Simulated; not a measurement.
# C3H5F3O: one molecule under many settings, part 2 of 2

Gaussian basis; the settings change from run to run.

## Step 6: r2SCAN50/def2-TZVPP

This run has atoms shaken by 0.15 Å, a grid of angular degree 47, relativity set to scalar, the search for lower states set to light.

in.yaml

```yaml
crystal:
  periodic: [false, false, false]
  atoms:
    - {symbol: F, position_ang: [-1.621930, -0.260225, -1.857559]}
    - {symbol: C, position_ang: [-0.524929, 0.102702, -1.689429]}
    - {symbol: O, position_ang: [0.147377, -0.174810, -0.819798]}
    - {symbol: C, position_ang: [0.101392, 0.207442, 0.400475]}
    - {symbol: F, position_ang: [0.225428, 1.376196, 0.703552]}
    - {symbol: C, position_ang: [0.606803, -0.560778, 1.782812]}
    - {symbol: F, position_ang: [0.468391, -0.174545, 2.540918]}
    - {symbol: H, position_ang: [-0.483139, 1.598723, -1.763931]}
    - {symbol: H, position_ang: [0.338500, -0.235254, -2.666538]}
    - {symbol: H, position_ang: [-1.049130, 0.769458, 0.660183]}
    - {symbol: H, position_ang: [0.236406, -1.766695, 1.342195]}
    - {symbol: H, position_ang: [2.054591, -0.817750, 1.313188]}
basis:
  gaussian: {orbitals: def2-TZVPP, final_grid: {core_spheres: 20, valence_spheres: 16, degree: 47}}
hamiltonian: {xc: {name: r2SCAN50}, pseudopotentials: {relativity: scalar}}
scf: {lower_state_search: light}
output: {forces: true}
```

On the command line:

```sh
$ dft run in.yaml --threads 4 --pin off --events-out ev --progress --plain --max-ram 11315MiB
```

What it wrote, shortened:

```text
Functional definition: r2SCAN50
  name "r2SCAN50"
  cite "Bursch, Neugebauer, Ehlert & Grimme, J. Chem. Phys. 156, 134105 (2022) doi:10.1063/5.0086040"
  cite "Furness, Kaplan, Ning, Perdew & Sun, J. Phys. Chem. Lett. 11, 8208 (2020) doi:10.1021/acs.jpclett.0c02405"
  cite "Furness, Kaplan, Ning, Perdew & Sun, J. Phys. Chem. Lett. 11, 9248 (2020) doi:10.1021/acs.jpclett.0c03077"
  parent r2scan
[...]
1660 factors; their error is unknown
[...]
mean field -13369.10933677 eV, -491.3057062186 hartree, gradient 5.3e-5 eV, S^2 0.000000; 0 other end points of the search recorded, 0 dependent functions left out
[...]
reference -13369.10934374 eV, -491.3057064747 hartree; 29, 29 occupied and 258, 258 virtual orbitals, 1660 factors
Total energy: -13369.10934374 eV, -491.3057064747 hartree
Relativity: scalar
[...]
Atom 2 at     0.147377    -0.174810    -0.819798 Å, force    11.506573    -6.945764    12.647846 eV/Å
Atom 3 at     0.101392     0.207442     0.400475 Å, force    -9.445825    -4.547159     6.163961 eV/Å
Atom 4 at     0.225428     1.376196     0.703552 Å, force     8.838009    13.273701     0.750165 eV/Å
Atom 5 at     0.606803    -0.560778     1.782812 Å, force    18.776538   -49.806560   -96.279009 eV/Å
Atom 6 at     0.468391    -0.174545     2.540918 Å, force   -16.666542    45.257816    89.463603 eV/Å
Atom 7 at    -0.483139     1.598723    -1.763931 Å, force    -0.603066    -3.769362    -0.106244 eV/Å
Atom 8 at     0.338500    -0.235254    -2.666538 Å, force    -3.469940     1.168028     1.586434 eV/Å
Atom 9 at    -1.049130     0.769458     0.660183 Å, force    -1.834641    -5.992707    -0.766412 eV/Å
Atom 10 at     0.236406    -1.766695     1.342195 Å, force     0.487078     2.436996     2.415783 eV/Å
Atom 11 at     2.054591    -0.817750     1.313188 Å, force    -2.592571     0.849501     1.368429 eV/Å
Dipole moment:    -0.055918    -0.061160     0.608039 e Å
```

Run time: 7.5 s. Hardware: 4 threads of Arm Neoverse V2, shared host; peak memory 0.98 GiB.

Largest force 110.013 eV/Å, dipole 2.95 D.

## Step 7: BHLYP/cc-pVTZ-DK

Options: a point charge of 2.00 e beside it, D3(BJ) with three-body dispersion.

in.yaml

```yaml
crystal:
  periodic: [false, false, false]
  atoms:
    - {symbol: F, position_ang: [-1.734757, -0.139378, -1.770542]}
    - {symbol: C, position_ang: [-0.413073, 0.232187, -1.805775]}
    - {symbol: O, position_ang: [0.269677, -0.324450, -0.741063]}
    - {symbol: C, position_ang: [0.019109, 0.264598, 0.485759]}
    - {symbol: F, position_ang: [0.650256, 1.484943, 0.550571]}
    - {symbol: C, position_ang: [0.583314, -0.655105, 1.537286]}
    - {symbol: F, position_ang: [0.294368, -0.157837, 2.783017]}
    - {symbol: H, position_ang: [-0.377833, 1.325237, -1.782845]}
    - {symbol: H, position_ang: [0.033745, -0.171557, -2.714184]}
    - {symbol: H, position_ang: [-1.048712, 0.453954, 0.640265]}
    - {symbol: H, position_ang: [0.132693, -1.644906, 1.432423]}
    - {symbol: H, position_ang: [1.668110, -0.722785, 1.419188]}
basis:
  gaussian: {orbitals: cc-pVTZ-DK, point_charges: [{charge: 2.00, position_ang: [5.942, -0.912, 0.173]}]}
hamiltonian: {xc: {name: BHLYP}, dispersion: d3bjatm}
output: {forces: true}
```

Same command.

What it wrote, shortened:

```text
Functional definition: BHLYP
  name "BHLYP"
  cite "Becke, J. Chem. Phys. 98, 1372 (1993) doi:10.1063/1.464304"
  cite "Becke, Phys. Rev. A 38, 3098 (1988) doi:10.1103/PhysRevA.38.3098"
  cite "Lee, Yang & Parr, Phys. Rev. B 37, 785 (1988) doi:10.1103/PhysRevB.37.785"
[...]
1599 factors; their error is unknown
[...]
mean field -13398.79126729 eV, -492.3964970460 hartree, gradient 8.6e-6 eV, S^2 0.000000; 0 other end points of the search recorded, 0 dependent functions left out
[...]
reference -13398.79142387 eV, -492.3965028004 hartree; 29, 29 occupied and 251, 251 virtual orbitals, 1599 factors
Total energy: -13399.03925021 eV, -492.4056102502 hartree
Relativity: scalar
Atom 0 at    -1.734757    -0.139378    -1.770542 Å, force     0.889838     0.172321     0.099297 eV/Å
Atom 1 at    -0.413073     0.232187    -1.805775 Å, force    -0.698125     0.126369    -0.548298 eV/Å
Atom 2 at     0.269677    -0.324450    -0.741063 Å, force     0.161225     0.227721     0.420734 eV/Å
Atom 3 at     0.019109     0.264598     0.485759 Å, force    -0.429253     0.081746    -0.070540 eV/Å
Atom 4 at     0.650256     1.484943     0.550571 Å, force     0.063060    -0.414468    -0.049204 eV/Å
Atom 5 at     0.583314    -0.655105     1.537286 Å, force    -0.524752     0.018383     0.378338 eV/Å
Atom 6 at     0.294368    -0.157837     2.783017 Å, force     0.338640    -0.248949    -0.623293 eV/Å
Atom 7 at    -0.377833     1.325237    -1.782845 Å, force    -0.013713    -0.423723     0.008911 eV/Å
Atom 8 at     0.033745    -0.171557    -2.714184 Å, force    -0.206862     0.144605     0.309357 eV/Å
Atom 9 at    -1.048712     0.453954     0.640265 Å, force     0.453366    -0.109511    -0.036804 eV/Å
Atom 10 at     0.132693    -1.644906     1.432423 Å, force     0.184805     0.345324     0.048319 eV/Å
Atom 11 at     1.668110    -0.722785     1.419188 Å, force    -0.166899     0.038215     0.041248 eV/Å
Dipole moment:    -0.211018    -0.099566    -0.353012 e Å
```

Wall time 4.5 s (4 threads of Arm Neoverse V2, shared host); peak memory 0.9 GiB.

Largest force 0.912 eV/Å, dipole 2.03 D.

## Step 8: MP2/def2-mTZVP

Set apart from the defaults: charge -1, multiplicity 2.

Edit in.yaml of step 7 so:

```diff
@@ -16,4 +16,7 @@
 basis:
-  gaussian: {orbitals: cc-pVTZ-DK, point_charges: [{charge: 2.00, position_ang: [5.942, -0.912, 0.173]}]}
-hamiltonian: {xc: {name: BHLYP}, dispersion: d3bjatm}
+  gaussian: {orbitals: def2-mTZVP}
+total_charge: -1
+magnetization: {spin_polarized: true, initial_magnetization: 1}
+hamiltonian: {xc: {name: HF}}
+correlation: {method: mp2}
 output: {forces: true}
```

The command is unchanged.

What it wrote, shortened:

```text
Functional definition: HF
  name "HF"
  cite "Fock, Z. Phys. 61, 126 (1930) doi:10.1007/BF01340294"
  parent pbe
[...]
1360 factors; integrals over basis functions are off by at most 1.2e-3 eV
[...]
mean field -13325.85096085 eV, -489.7159902251 hartree, gradient 1.9e-6 eV, S^2 0.754361; 12 other end points of the search recorded, 0 dependent functions left out
7 core orbitals not correlated: weight in the atoms' cores, before any rotation towards them, 1.000 or more for the frozen orbitals, at most 0.000 for the correlated occupied ones
reference -13325.85096085 eV, -489.7159902251 hartree; 23, 22 occupied and 123, 124 virtual orbitals, 1360 factors
second order -32.55422674 eV of doubles, -0.00000000 eV of singles
[...]
Total energy: -13358.40518759 eV, -490.9123359916 hartree
Atom 0 at    -1.734757    -0.139378    -1.770542 Å, force    -0.705803    -0.259910    -0.659362 eV/Å
[...]
Atom 2 at     0.269677    -0.324450    -0.741063 Å, force     0.478900    -0.567972    -0.094875 eV/Å
Atom 3 at     0.019109     0.264598     0.485759 Å, force    -0.161956    -0.975806     0.601880 eV/Å
Atom 4 at     0.650256     1.484943     0.550571 Å, force     0.546428     1.107387     0.323329 eV/Å
Atom 5 at     0.583314    -0.655105     1.537286 Å, force     0.651111     0.092906    -1.387480 eV/Å
Atom 6 at     0.294368    -0.157837     2.783017 Å, force    -0.111223     0.277254     1.144118 eV/Å
Atom 7 at    -0.377833     1.325237    -1.782845 Å, force    -0.591988     0.684797     0.189351 eV/Å
Atom 8 at     0.033745    -0.171557    -2.714184 Å, force    -0.172503    -0.368316     0.047085 eV/Å
Atom 9 at    -1.048712     0.453954     0.640265 Å, force    -0.379534     0.479135    -0.142989 eV/Å
Atom 10 at     0.132693    -1.644906     1.432423 Å, force    -0.293184    -0.224698    -0.013261 eV/Å
Atom 11 at     1.668110    -0.722785     1.419188 Å, force    -0.017226    -0.185852     0.157949 eV/Å
Dipole moment:     0.946863    -0.758894    -0.069059 e Å
```

It took 16 s on 4 threads of Arm Neoverse V2, shared host; peak memory 0.83 GiB.

Largest force 1.535 eV/Å, ⟨S²⟩ 0.754.

## Step 9: B3LYP5/ANO-RCC-VTZP

Set apart from the defaults: multiplicity 3, finite nuclei, a point charge of 1.00 e beside it, relativity set to scalar.

Edit in.yaml of step 8 so:

```diff
@@ -16,7 +16,5 @@
 basis:
-  gaussian: {orbitals: def2-mTZVP}
-total_charge: -1
-magnetization: {spin_polarized: true, initial_magnetization: 1}
-hamiltonian: {xc: {name: HF}}
-correlation: {method: mp2}
+  gaussian: {orbitals: ANO-RCC-VTZP, nuclear_model: gaussian, point_charges: [{charge: 1.00, position_ang: [6.039, 0.992, 0.053]}]}
+magnetization: {spin_polarized: true, initial_magnetization: 2}
+hamiltonian: {xc: {name: B3LYP5}, pseudopotentials: {relativity: scalar}}
 output: {forces: true}
```

The command is unchanged.

What it wrote, shortened:

```text
Functional definition: B3LYP5
  name "B3LYP5"
  cite "Stephens, Devlin, Chabalowski & Frisch, J. Phys. Chem. 98, 11623 (1994) doi:10.1021/j100096a001"
  cite "Becke, Phys. Rev. A 38, 3098 (1988) doi:10.1103/PhysRevA.38.3098"
  cite "Lee, Yang & Parr, Phys. Rev. B 37, 785 (1988) doi:10.1103/PhysRevB.37.785"
  cite "Vosko, Wilk & Nusair, Can. J. Phys. 58, 1200 (1980) doi:10.1139/p80-159"
[...]
1787 factors; their error is unknown
[...]
mean field -13392.15904311 eV, -492.1527673028 hartree, gradient 8.1e-6 eV, S^2 2.002632; 10 other end points of the search recorded, 0 dependent functions left out
[...]
reference -13392.15935278 eV, -492.1527786829 hartree; 30, 28 occupied and 250, 252 virtual orbitals, 1787 factors
Total energy: -13392.15935278 eV, -492.1527786829 hartree
Relativity: scalar
[...]
Atom 2 at     0.269677    -0.324450    -0.741063 Å, force    -0.634450     1.273308     1.520272 eV/Å
Atom 3 at     0.019109     0.264598     0.485759 Å, force     1.815424     1.483703    -2.352257 eV/Å
Atom 4 at     0.650256     1.484943     0.550571 Å, force    -0.668814    -0.662923    -0.014551 eV/Å
Atom 5 at     0.583314    -0.655105     1.537286 Å, force    -1.408757    -1.690249     2.957395 eV/Å
Atom 6 at     0.294368    -0.157837     2.783017 Å, force     0.527390    -0.301254    -0.850184 eV/Å
Atom 7 at    -0.377833     1.325237    -1.782845 Å, force     0.201075     0.176248     0.120349 eV/Å
Atom 8 at     0.033745    -0.171557    -2.714184 Å, force     0.020008     0.124983    -0.108167 eV/Å
Atom 9 at    -1.048712     0.453954     0.640265 Å, force    -0.387680    -0.292894     0.298251 eV/Å
Atom 10 at     0.132693    -1.644906     1.432423 Å, force    -0.033965     0.042793     0.114759 eV/Å
Atom 11 at     1.668110    -0.722785     1.419188 Å, force     1.225509     0.749354    -0.675246 eV/Å
Dipole moment:    -2.278431     0.263524    -0.980840 e Å
```

Wall time 52 s (4 threads of Arm Neoverse V2, shared host); peak memory 1.9 GiB.

Largest force 3.686 eV/Å, dipole 11.98 D, ⟨S²⟩ 2.003.

## Step 10: wPBEh/def2-SVP

Set apart from the defaults: density fitting with def2-universal-jkfit.

Edit in.yaml of step 9 so:

```diff
@@ -16,5 +16,3 @@
 basis:
-  gaussian: {orbitals: ANO-RCC-VTZP, nuclear_model: gaussian, point_charges: [{charge: 1.00, position_ang: [6.039, 0.992, 0.053]}]}
-magnetization: {spin_polarized: true, initial_magnetization: 2}
-hamiltonian: {xc: {name: B3LYP5}, pseudopotentials: {relativity: scalar}}
-output: {forces: true}
+  gaussian: {orbitals: def2-SVP, fitting: {mean_field: def2-universal-jkfit}}
+hamiltonian: {xc: {name: wPBEh}}
```

The command is unchanged.

What it wrote, shortened:

```text
Functional definition: wPBEh
  name "wPBEh"
  cite "Heyd, Scuseria & Ernzerhof, J. Chem. Phys. 118, 8207 (2003) doi:10.1063/1.1564060"
  cite "Krukau, Vydrov, Izmaylov & Scuseria, J. Chem. Phys. 125, 224106 (2006) doi:10.1063/1.2404663"
  cite "Heyd & Scuseria, J. Chem. Phys. 120, 7274 (2004) doi:10.1063/1.1668634"
  cite "Ernzerhof & Perdew, J. Chem. Phys. 109, 3313 (1998) doi:10.1063/1.476928"
  cite "Perdew, Burke & Ernzerhof, Phys. Rev. Lett. 77, 3865 (1996) doi:10.1103/PhysRevLett.77.3865"
  parent pbe
[...]
623 factors; integrals over basis functions are off by at most 2.3e-1 eV
623 factors; integrals over basis functions are off by at most 1.8e-7 eV
[...]
mean field -13367.07441405 eV, -491.2309241880 hartree, gradient 4.0e-5 eV, S^2 0.000000; 0 other end points of the search recorded, 0 dependent functions left out
reference -13367.07444341 eV, -491.2309252669 hartree; 29, 29 occupied and 94, 94 virtual orbitals, 623 factors
Total energy: -13367.07444341 eV, -491.2309252669 hartree
```

Run time: 1.1 s. Hardware: 4 threads of Arm Neoverse V2, shared host; peak memory 0.28 GiB.

## Step 11: The runs in one table

```
              level  charge  multiplicity               geometry  functions  energy (eV)   time
 r2SCANh/def2-TZVPD       0             1                relaxed        316   -13388.760  8.5 s
      BHLYP/pcseg-2       0             1                relaxed        280   -13398.944  3.8 s
B2PLYP/x2c-TZVPPall       0             1                relaxed        287   -13396.959   17 s
      wB97X/cc-pVTZ       0             1                relaxed        280   -13391.826    9 s
r2SCAN50/def2-TZVPP       0             1                 shaken        287   -13369.109  7.5 s
   BHLYP/cc-pVTZ-DK       0             1  relaxed, point charge        280   -13399.039  4.5 s
     MP2/def2-mTZVP      -1             2                relaxed        153   -13358.405   16 s
B3LYP5/ANO-RCC-VTZP       0             3  relaxed, point charge        280   -13392.159   52 s
     wPBEh/def2-SVP       0             1                relaxed        123   -13367.074  1.1 s
```

## Step 12: Results

This closing draws on all 2 parts.

| quantity | value |
| --- | --- |
| runs | 9 |
| quickest | wPBEh/def2-SVP, 1.1 s |
| slowest | B3LYP5/ANO-RCC-VTZP, 52 s |
| spread of total energies, same state and geometry | 31.9 eV |
| dipole, same state and geometry | 1.73 to 1.91 D |

In words: B3LYP5/ANO-RCC-VTZP took 47 times as long as wPBEh/def2-SVP. The jobs differ in tasks and options as well as level. The totals spread over 32 eV; they can't be compared across methods or bases. At the PBE0-D4/def2-TZVP geometry and in the same state, the sound runs without point charges leave forces up to 0.55 eV/Å (B2PLYP/x2c-TZVPPall), against 110.0 eV/Å where the atoms were moved. At that geometry and state the dipole changes by 11 % between the lowest and highest value.
